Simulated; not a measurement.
# SnH: a trial structure relaxed, part 2 of 2

Aim: relax a trial structure of SnH and see where it ends.

DFT PBE, scalar-relativistic, plane waves, PAW. Earlier steps stand in the parts before.

**4. Final relaxation**

The end of the coarse run is made exact in the group found at a tolerance of 0.06 Å and reduced to its primitive cell.

File input.yaml:

```yaml
crystal:
  lattice:
    - [0.0, 2.4853703899, 2.4853703899]
    - [2.4853703899, 0.0, 2.4853703899]
    - [2.4853703899, 2.4853703899, 0.0]
  atoms:
    - { symbol: Sn, position: [0.0, 0.0, 0.0] }
    - { symbol: H, position: [0.5, 0.5, 0.5] }
basis:
  ecutwfc: 420
kpoints:
  mp_grid: { grid: [20, 20, 20] }
hamiltonian:
  xc: pbe
scf:
  occupations: { method: gaussian, width: 0.1 }
output:
  forces: true
  stress: true
  eigenvalues: true
relax:
  adjacent_minimum: "off"
  f_tol: 0.01
  max_steps: 80
  cell: { stress_tol: 0.05 }
```

Launch:

```
dft run input.yaml --threads 1 --pin off --max-ram 2560MiB --backend cpu --events-out ev --progress --plain --runs-dir out
```

Log:

```text
Warning: RAYON_NUM_THREADS=1 ignored (pool sized by the plan → 1); use --threads N
Engine: dft, x86_64-unknown-linux-gnu
Pseudopotentials: kind: paw
Pseudopotential: Sn, paw, valence charge 14, recommended cutoff 420 eV (normal), Sn.paw
Pseudopotential: H, paw, valence charge 1, recommended cutoff 420 eV (normal), H.paw
Functional definition: PBE
  parameter kappa = 0.804
  parameter beta = 0.06672455060314922
  exchange = pbe_x(kappa = kappa, mu = beta*pi^2/3)
  correlation = pbe_c(beta = beta)
Crystal: 2 atoms, lattice volume = 30.705 Å³
Basis set: ecut = 420 eV, 609 PW (Γ), exchange–correlation on 48×48×48 points (8 copies of the dense FFT grid, shifted against one another)
Bands: 12, of which v1, the nominal top of the filled ones, is band 8 counted from 1 (7 counted from 0)
Symmetry: 48 space group operations
Space group: Fm-3m (ITA 225), of the structure as read, at distance tolerance 3.1e-5 Å
k-points: 256 of 8000
Non-local potential: Sn, projectors of the file, l = 0: 2, l = 1: 2, l = 2: 2, l = 3: 2
Non-local potential: H, projectors of the file, l = 0: 2, l = 1: 1
PAW form: soft (Blöchl's): semilocal exchange-correlation on the pseudo side does not see the compensation charge
PAW one-centre angular grid: Sn, 590 points (default); XC on 64 Gauss nodes
PAW one-centre angular grid: H, 110 points (default); XC on 64 Gauss nodes
Initial density: superposition of atomic densities (neutral atoms: chi_scale 0, normalization atom), corrected by the library's trained network
Initial wavefunctions: pseudopotential atomic-orbital guess
Functional: x = pbe(κ = 0.804, μ = 0.2195149727645171), c = pbe(β = 0.06672455060314922)
SCF iter   1: F=—  HF=-6039.021905 eV  |F-HF|=—  |Δ(HF+E_count)|=         —  Δρ=1.60e-3  dr2=7.06e-4  ethr=1.77e-3  ⟨swp⟩=4.9  Hψ=17254  notcnv=0
preconditioner: auto → none  [metal: Δε(μ)=0.058 eV  Ē_g=22.363 eV  σ=0.100 eV  W_gap=0.32  n_scr=8 (ndim 8)  ℏωp=26.0 eV  f_vac=0.000  D(μ)=0.74/eV (n_scr^D=0)  sad-step TF]
SCF iter   2: F=—  HF=-6039.021318 eV  |F-HF|=—  |Δ(HF+E_count)|=   5.87e-4  Δρ=9.40e-4  dr2=1.79e-4  ethr=4.71e-6  ⟨swp⟩=2.0  Hψ=6569  notcnv=0  defer=1
SCF iter   3: F=—  HF=-6039.021310 eV  |F-HF|=—  |Δ(HF+E_count)|=   8.03e-6  Δρ=1.82e-4  dr2=8.93e-6  ethr=1.19e-6  ⟨swp⟩=2.5  Hψ=5069  notcnv=0  defer=1
SCF iter   4: F=—  HF=-6039.021307 eV  |F-HF|=—  |Δ(HF+E_count)|=   2.54e-6  Δρ=6.90e-5  dr2=1.16e-6  ethr=5.95e-8  ⟨swp⟩=2.1  Hψ=4495  notcnv=0  defer=1
iter 5 did not close the SCF: its close was put off for the readings that it lacked (scf_convergence_deferred on its scf_iter line)
SCF iter   5: F=-6039.021307 eV  HF=-6039.021308 eV  |F-HF|=9.63e-8  |Δ(HF+E_count)|=   1.02e-7  Δρ=1.53e-5  dr2=7.08e-8  ethr=7.76e-9  ⟨swp⟩=2.0  Hψ=4838  notcnv=0  defer=1
SCF iter   6: F=-6039.021307 eV  HF=-6039.021307 eV  |F-HF|=1.27e-8  |Δ(HF+E_count)|=   4.06e-8  Δρ=5.35e-6  dr2=7.83e-9  ethr=4.72e-10  ⟨swp⟩=4.0  Hψ=13102  notcnv=0
SCF 1 converged in 6 iterations: F = -6039.021307 eV  dr2 = 7.83e-9
relax step   1: F+E_penalty+E_count = -6039.02130746 eV  Δ(F+E_penalty+E_count) = +0.000e0 eV  max|allowed force component| = 8.628e-31 eV/Å  Δτ_max = 0.0000 Å  P = +0.853 GPa  Ω = 30.705 Å³  (6 SCF iters, dr2 threshold 1.00e-7 eV, accepted)
Crystal: 2 atoms, lattice volume = 31.722 Å³
Initial density: handed on by an earlier stage of this run
Initial wavefunctions: those handed on with the density
iter 1 solved again at ethr=2.09e-6 eV; its pass at ethr=3.10e-3 eV (dr2=3.14e-4 eV) is discarded
SCF iter   1: F=—  HF=-6039.021270 eV  |F-HF|=—  |Δ(HF+E_count)|=         —  Δρ=9.05e-4  dr2=3.27e-4  ethr=2.09e-6  ⟨swp⟩=2.0  Hψ=25498  notcnv=0
preconditioner: auto → none  [metal: Δε(μ)=0.028 eV  Ē_g=22.213 eV  σ=0.100 eV  W_gap=0.16  n_scr=8 (ndim 8)  ℏωp=25.5 eV  f_vac=0.000  D(μ)=0.71/eV (n_scr^D=0)]
SCF iter   2: F=—  HF=-6039.021159 eV  |F-HF|=—  |Δ(HF+E_count)|=   1.11e-4  Δρ=2.13e-4  dr2=4.63e-6  ethr=2.09e-6  ⟨swp⟩=2.5  Hψ=4181  notcnv=0
SCF iter   3: F=—  HF=-6039.021161 eV  |F-HF|=—  |Δ(HF+E_count)|=   2.00e-6  Δρ=8.94e-5  dr2=7.52e-7  ethr=1.33e-9  ⟨swp⟩=6.7  Hψ=16844  notcnv=0
SCF iter   4: F=-6039.021162 eV  HF=-6039.021162 eV  |F-HF|=1.81e-9  |Δ(HF+E_count)|=   1.01e-6  Δρ=3.18e-5  dr2=1.12e-7  ethr=1.33e-9  ⟨swp⟩=5.6  Hψ=13438  notcnv=0
SCF 2 converged in 4 iterations: F = -6039.021162 eV  dr2 = 1.12e-7
relax step   2: F+E_penalty+E_count = -6039.02116243 eV  Δ(F+E_penalty+E_count) = +1.450e-4 eV  max|allowed force component| = 3.616e-31 eV/Å  Δτ_max = 0.0000 Å  P = -0.702 GPa  Ω = 31.722 Å³  energy of the carried Pulay correction = -5.036e-4 eV  (4 SCF iters, dr2 threshold 2.00e-7 eV, accepted)
Crystal: 2 atoms, lattice volume = 31.255 Å³
iter 1 solved again at ethr=3.89e-7 eV; its pass at ethr=3.10e-3 eV (dr2=5.83e-5 eV) is discarded
SCF iter   1: F=—  HF=-6039.022473 eV  |F-HF|=—  |Δ(HF+E_count)|=         —  Δρ=4.15e-4  dr2=6.86e-5  ethr=3.89e-7  ⟨swp⟩=2.9  Hψ=24496  notcnv=0
preconditioner: auto → none  [metal: Δε(μ)=0.033 eV  Ē_g=22.264 eV  σ=0.100 eV  W_gap=0.18  n_scr=8 (ndim 8)  ℏωp=25.7 eV  f_vac=0.000  D(μ)=0.72/eV (n_scr^D=0)]
SCF iter   2: F=—  HF=-6039.022448 eV  |F-HF|=—  |Δ(HF+E_count)|=   2.42e-5  Δρ=8.09e-5  dr2=6.76e-7  ethr=3.89e-7  ⟨swp⟩=2.8  Hψ=4664  notcnv=0
SCF iter   3: F=-6039.022449 eV  HF=-6039.022449 eV  |F-HF|=1.52e-7  |Δ(HF+E_count)|=   2.94e-7  Δρ=3.44e-5  dr2=1.05e-7  ethr=1.33e-9  ⟨swp⟩=5.9  Hψ=15091  notcnv=0
SCF 3 converged in 3 iterations: F = -6039.022449 eV  dr2 = 1.05e-7
relax step   3: F+E_penalty+E_count = -6039.02244890 eV  Δ(F+E_penalty+E_count) = -1.286e-3 eV  max|allowed force component| = 2.301e-31 eV/Å  Δτ_max = 0.0000 Å  P = -0.015 GPa  Ω = 31.255 Å³  energy of the carried Pulay correction = -2.742e-4 eV  (3 SCF iters, dr2 threshold 2.00e-7 eV, accepted)
Initial wavefunctions: pseudopotential atomic-orbital guess (no wavefunctions were taken with the density)
iter 1 solved again at ethr=1.83e-7 eV; its pass at ethr=3.10e-3 eV (dr2=2.75e-5 eV) is discarded
SCF iter   1: F=—  HF=-6039.022718 eV  |F-HF|=—  |Δ(HF+E_count)|=         —  Δρ=8.76e-5  dr2=1.32e-7  ethr=1.83e-7  ⟨swp⟩=2.6  Hψ=24513  notcnv=0
preconditioner: auto → none  [metal: Δε(μ)=0.034 eV  Ē_g=22.270 eV  σ=0.100 eV  W_gap=0.19  n_scr=8 (ndim 8)  ℏωp=25.7 eV  f_vac=0.000  D(μ)=0.72/eV (n_scr^D=0)]
SCF iter   2: F=—  HF=-6039.022726 eV  |F-HF|=—  |Δ(HF+E_count)|=   8.57e-6  Δρ=4.45e-5  dr2=3.84e-8  ethr=8.79e-10  ⟨swp⟩=2.7  Hψ=4929  notcnv=0
SCF iter   3: F=—  HF=-6039.022729 eV  |F-HF|=—  |Δ(HF+E_count)|=   2.99e-6  Δρ=5.00e-6  dr2=8.77e-9  ethr=2.56e-10  ⟨swp⟩=3.0  Hψ=5002  notcnv=0
SCF iter   4: F=-6039.022729 eV  HF=-6039.022729 eV  |F-HF|=6.43e-10  |Δ(HF+E_count)|=  8.75e-10  Δρ=6.32e-7  dr2=1.34e-11  ethr=1.00e-12  ⟨swp⟩=5.0  Hψ=15078  notcnv=0
SCF 4 converged in 4 iterations: F = -6039.022729 eV  dr2 = 1.34e-11
relax step   4: F+E_penalty+E_count = -6039.02272912 eV  Δ(F+E_penalty+E_count) = -2.802e-4 eV  max|allowed force component| = 4.602e-31 eV/Å  Δτ_max = 0.0000 Å  P = -0.012 GPa  Ω = 31.255 Å³  stress off target by 1.20e-2 GPa  SCF on the basis re-selected at this cell (its energy is not comparable with the rows above)  (4 SCF iters)
basis re-selected at this cell: Δ(F+E_penalty+E_count) = -2.802e-4 eV, ΔP = +0.003 GPa vs the last step (what re-selecting the basis moved, of the pressure what is left beyond the Pulay correction that the steps carried, after the strain that the cell walked since its last selection, with what the two solves' SCF thresholds leave and, on support functions, any second-order correction that the steps lacked; it is no measure of the basis error at this ecutwfc). This SCF's stress stands 1.20e-2 GPa from its target on what of the cell is left free (relax.cell.stress_tol is 5.00e-2 GPa) and its largest allowed force component is 4.60e-31 eV/Å (relax.f_tol is 1.00e-2 eV/Å): within both
SCF converged after 4 iterations
Free energy (F): -6039.022729 eV
Harris-Foulkes:  -6039.022729 eV  (|F-HF|=6.43e-10)
Internal energy: -6039.019107 eV  (E = F + TS)
E sigma→0 (E₀):  -6039.020918 eV
Entropy (-TS):   -0.003622 eV (-1.811 meV/atom)
Fermi energy:    9.799758 eV
--- Per-component energies (eV) ---
  E_band       = -93.865312
  E_kinetic    = 197.806996
  E_local      = -868.830383  (includes V_loc(G=0)·N_el)
  E_nonlocal   = -31.700863
  E_hartree    = 533.875498
  E_xc         = -391.735437
  E_vxc        = -107.633827  (∫ρ·V_xc dr)
  E_paw        = -4133.960855  (= ΣΔE_a)
  E_vpaw       = -351.257390  (= ΣTr[D̂ρ^β])
  E_aug_tail   = -0.000968  (compensation charges beyond the density's cutoff)
  E_ewald      = -1344.473096
  E_smearing   = -0.003622  (= −TS)
  E_closure    = 0.000000  (closes the sum)
  Σ components = -6039.022729   (vs F -6039.022729, Δ=0.00e0)
--- Forces (eV/Å), atoms counted from 1 ---
  atom   1  Sn    -0.00000000     0.00000000    -0.00000000
  atom   2  H      0.00000000    -0.00000000     0.00000000
  max |Σ_I F_I| component: 1.31e-31 eV/Å
--- Stress (GPa, compression-positive) ---
       -0.012022       0.000000       0.000000
        0.000000      -0.012022       0.000000
        0.000000       0.000000      -0.012022
  P = ⅓ Tr σ = -0.0120 GPa (-0.120 kbar)
--- Band table (eV; the first three rows and the last of 256) ---
  k-point 0: bands = ["-11.9177", "-11.9177", "-11.9177", "-11.8625", "-11.8625", "-1.6870", "12.1996", "15.6886", "15.6886", "15.6886", "19.8884", "20.2674"]
  k-point 1: bands = ["-11.9175", "-11.9163", "-11.9163", "-11.8626", "-11.8626", "-1.6406", "12.0002", "15.5329", "15.6342", "15.6342", "19.3476", "20.3857"]
  k-point 2: bands = ["-11.9169", "-11.9125", "-11.9125", "-11.8626", "-11.8626", "-1.5013", "11.4247", "15.1486", "15.4891", "15.4891", "19.0956", "20.7059"]
  k-point 255: bands = ["-11.9124", "-11.8898", "-11.8898", "-11.8435", "-11.8046", "4.5823", "5.3751", "7.7422", "7.7422", "15.3565", "20.7420", "20.7420"]
--- Relaxed structure (3 steps of the walk, 3 accepted, 1 SCFs on fresh bases) ---
  F+E_penalty+E_count = -6039.02272912 eV   max|allowed force component| = 4.602e-31 eV/Å   (the final SCF, on the basis selected at the relaxed cell)
  cell:  # Å, volume = 31.2546 Å³
    - [4.0762976263164716e-34, 2.500121803319057, 2.500121803319057]
    - [2.500121803319057, -1.681472770855545e-33, 2.500121803319057]
    - [2.500121803319057, 2.500121803319057, 5.095372032895593e-35]
  atoms:
    - { symbol: Sn, position: [5.0449649113598505e-36, -4.8431663149056644e-36, -4.843166314905572e-36] }
    - { symbol: H, position: [0.5, 0.5, 0.5] }
```

Run time: 11 s. Hardware: 1 thread of Intel Xeon 6975P-C (Granite Rapids), shared host; peak memory 0.46 GiB.

Step by step:

```
step  E - E(step 1) (eV/cell)  largest force component (eV/Å)  pressure (GPa)  volume (Å³)
   1                   0.0000                          0.0000            0.85        30.70
   2                   0.0001                          0.0000           -0.70        31.72
   3                  -0.0011                          0.0000           -0.01        31.25
   4                  -0.0014                          0.0000           -0.01        31.25
```

Step 1 is the start. Step 4 repeats the geometry before it on a plane-wave basis chosen anew for that cell, so its energy need not be comparable with the rows above.

Lengths and angles in the start's conventional setting:

|  | before | after | change |
| --- | --- | --- | --- |
| a (Å) | 4.971 | 5.000 | +0.6 % |
| b (Å) | 4.971 | 5.000 | +0.6 % |
| c (Å) | 4.971 | 5.000 | +0.6 % |
| volume (Å³/atom) | 15.35 | 15.63 | +1.8 % |
| shortest distance (Å) | 2.485 | 2.500 | +0.6 % |
| space group (0.01 Å) | Fm-3m | Fm-3m | same |

The run keeps the 48 symmetry operations of the start, so it could not have lowered the symmetry.

**5. Variant: ecutwfc 36.7 Ry, mp_grid.shift [0.5, 0.5, 0.5], preconditioner resta**

File input.yaml:

```yaml
crystal:
  lattice:
    - [0.0, 2.5001218033, 2.5001218033]
    - [2.5001218033, 0.0, 2.5001218033]
    - [2.5001218033, 2.5001218033, 0.0]
  atoms:
    - { symbol: Sn, position: [0.0, 0.0, 0.0] }
    - { symbol: H, position: [0.5, 0.5, 0.5] }
basis:
  ecutwfc: "36.7 Ry"
kpoints:
  mp_grid: { grid: [20, 20, 20], shift: [0.5, 0.5, 0.5] }
hamiltonian:
  xc: pbe
scf:
  occupations: { method: gaussian, width: 0.1 }
  mixing: { preconditioner: resta }
output:
  forces: true
  eigenvalues: true
  stress: true
```

Launch:

```
dft run input.yaml --threads 1 --pin off --max-ram 2560MiB --backend cpu --events-out ev --progress --plain --runs-dir out
```

Log:

```text
Warning: crystal.symmetry: narrowed to the stabiliser of the k-point mesh — unitary ops 48 → 12; excluded 36 operations that carry a point of the 20×20×20 mesh (shift [0.5, 0.5, 0.5]) off the mesh (the run samples exactly the mesh kpoints.mp_grid names, as under crystal.symmetry.detect: false, and its converged state has the mesh's symmetry, not the crystal's; ε∞, the Born charges and the force constants of a linear response (`dielectric:` by the response, `phonons.method: dfpt`) are averaged over those of the crystal's operations that the state keeps within a tolerance, where `mesh_tensors`, `unaveraged_element` or `gamma_mean_max_change_ev_ang2` stands beside them; a row that `dielectric.field_direction` solves alone is averaged likewise, with nothing beside; a Γ-centred mesh of equal divisions is mapped onto itself by every operation and keeps the whole group, as does a half-shifted one under kpoints.further_shifts: images)
Warning: RAYON_NUM_THREADS=1 ignored (pool sized by the plan → 1); use --threads N
[... 9 set-up lines as earlier in the session ...]
Crystal: 2 atoms, lattice volume = 31.255 Å³
Basis set: ecut = 499.3289376138798 eV, 821 PW (Γ), exchange–correlation on 54×54×54 points (8 copies of the dense FFT grid, shifted against one another)
Bands: 12, of which v1, the nominal top of the filled ones, is band 8 counted from 1 (7 counted from 0)
Symmetry: 12 space group operations
k-points: 770 of 8000
[... 8 set-up lines as earlier in the session ...]
SCF iter   1: F=—  HF=-6039.026404 eV  |F-HF|=—  |Δ(HF+E_count)|=         —  Δρ=1.56e-3  dr2=7.24e-4  ethr=1.77e-3  ⟨swp⟩=5.0  Hψ=51621  notcnv=0
preconditioner: resta → none: no Penn estimate of ε∞ (the spectrum reads as a metal's), so the residual is mixed unfiltered; type scf.mixing.eps_inf to filter at a value of your own  [metal: Δε(μ)=0.004 eV  Ē_g=22.273 eV  σ=0.100 eV  W_gap=0.02  ℏωp=25.7 eV]
SCF iter   2: F=—  HF=-6039.025804 eV  |F-HF|=—  |Δ(HF+E_count)|=   6.00e-4  Δρ=7.80e-4  dr2=9.89e-5  ethr=4.83e-6  ⟨swp⟩=2.0  Hψ=19941  notcnv=0
SCF iter   3: F=—  HF=-6039.025803 eV  |F-HF|=—  |Δ(HF+E_count)|=   6.67e-7  Δρ=2.65e-4  dr2=7.70e-6  ethr=6.60e-7  ⟨swp⟩=2.2  Hψ=13757  notcnv=0
SCF iter   4: F=—  HF=-6039.025813 eV  |F-HF|=—  |Δ(HF+E_count)|=   9.89e-6  Δρ=1.24e-4  dr2=2.05e-6  ethr=5.13e-8  ⟨swp⟩=1.4  Hψ=9285  notcnv=0
iter 5 did not close the SCF: its close was put off for the readings that it lacked (scf_convergence_deferred on its scf_iter line)
SCF iter   5: F=-6039.025815 eV  HF=-6039.025815 eV  |F-HF|=4.51e-8  |Δ(HF+E_count)|=   1.70e-6  Δρ=2.24e-5  dr2=7.71e-8  ethr=1.37e-8  ⟨swp⟩=2.5  Hψ=14297  notcnv=0
SCF iter   6: F=-6039.025815 eV  HF=-6039.025815 eV  |F-HF|=4.51e-9  |Δ(HF+E_count)|=   7.39e-8  Δρ=3.34e-6  dr2=2.90e-9  ethr=5.14e-10  ⟨swp⟩=4.4  Hψ=35188  notcnv=0
SCF 1 converged in 6 iterations: F = -6039.025815 eV  dr2 = 2.90e-9
SCF converged after 6 iterations
Free energy (F): -6039.025815 eV
Harris-Foulkes:  -6039.025815 eV  (|F-HF|=4.51e-9)
Internal energy: -6039.022577 eV  (E = F + TS)
E sigma→0 (E₀):  -6039.024196 eV
Entropy (-TS):   -0.003238 eV (-1.619 meV/atom)
Fermi energy:    9.794828 eV
--- Per-component energies (eV) ---
  E_band       = -93.890551
  E_kinetic    = 197.820041
  E_local      = -868.829822  (includes V_loc(G=0)·N_el)
  E_nonlocal   = -31.708930
  E_hartree    = 533.884215
  E_xc         = -391.723862
  E_vxc        = -107.619279  (∫ρ·V_xc dr)
  E_paw        = -4133.990779  (= ΣΔE_a)
  E_vpaw       = -351.318661  (= ΣTr[D̂ρ^β])
  E_aug_tail   = -0.000344  (compensation charges beyond the density's cutoff)
  E_ewald      = -1344.473096
  E_smearing   = -0.003238  (= −TS)
  E_closure    = -0.000000  (closes the sum)
  Σ components = -6039.025815   (vs F -6039.025815, Δ=0.00e0)
--- Forces (eV/Å), atoms counted from 1 ---
  atom   1  Sn     0.00000000    -0.00000000    -0.00000000
  atom   2  H      0.00000000     0.00000000    -0.00000000
  max |Σ_I F_I| component: 7.60e-31 eV/Å
--- Stress (GPa, compression-positive) ---
       -0.090632      -0.030646      -0.030646
       -0.030646      -0.090632      -0.030646
       -0.030646      -0.030646      -0.090632
  P = ⅓ Tr σ = -0.0906 GPa (-0.906 kbar)
--- Band table (eV; the first three rows and the last of 770) ---
  k-point 0: bands = ["-11.9190", "-11.9188", "-11.9188", "-11.8641", "-11.8641", "-1.6765", "12.1432", "15.6473", "15.6736", "15.6736", "19.6232", "20.2967"]
  k-point 1: bands = ["-11.9191", "-11.9173", "-11.9163", "-11.8649", "-11.8635", "-1.6147", "11.8849", "15.3694", "15.5721", "15.7094", "19.2048", "20.3410"]
  k-point 2: bands = ["-11.9187", "-11.9135", "-11.9120", "-11.8655", "-11.8627", "-1.4599", "11.2677", "14.9357", "15.3604", "15.6368", "19.0399", "20.5961"]
  k-point 769: bands = ["-11.9141", "-11.9121", "-11.9107", "-11.8186", "-11.8174", "2.7151", "3.2631", "13.0332", "13.9813", "14.2782", "18.5203", "18.6111"]
```

It took 8.7 s on 1 thread of Intel Xeon 6975P-C (Granite Rapids), shared host; peak memory 0.66 GiB.

| run | ending | energy change | pressure (GPa) | gap (eV) | force (eV/Å) | cycles | time |
| --- | --- | --- | --- | --- | --- | --- | --- |
| step 4 | converged | 0 | 0.0 | 0.00 | 0.00 | - | 11 s |
| variant | converged | -1.5 meV/atom | -0.1 | 0.00 | 0.00 | 6 | 8.7 s |

More than one kind of setting changed, and this run alone doesn't tell their shares apart.

**6. Summary of results**

The summary covers parts 1 to 2. Changes of volume or cell count from the first structure of part 1.

```
                                                                       quantity                                                                      value
                                         symmetry at the end (tolerance 0.05 Å)                                                space group Fm-3m (No. 225)
                                                              conventional cell  a = 5.000 Å, b = 5.000 Å, c = 5.000 Å, α = 90.00°, β = 90.00°, γ = 90.00°
                                                                         volume                                                              15.63 Å³/atom
energy over the elements (uncorrected; H, N, O, F and Cl as molecules), grey Sn                                                              +0.53 eV/atom
                                                                gap on the mesh                                                               none (metal)
```

**Reading.** The space group Fm-3m (No. 225) is kept, and the volume per atom shrinks by 12.4 % from the first guess. With a positive formation energy it can't be a ground state. No finished test with a distortion of lower symmetry is shown, so the end may be a saddle point.
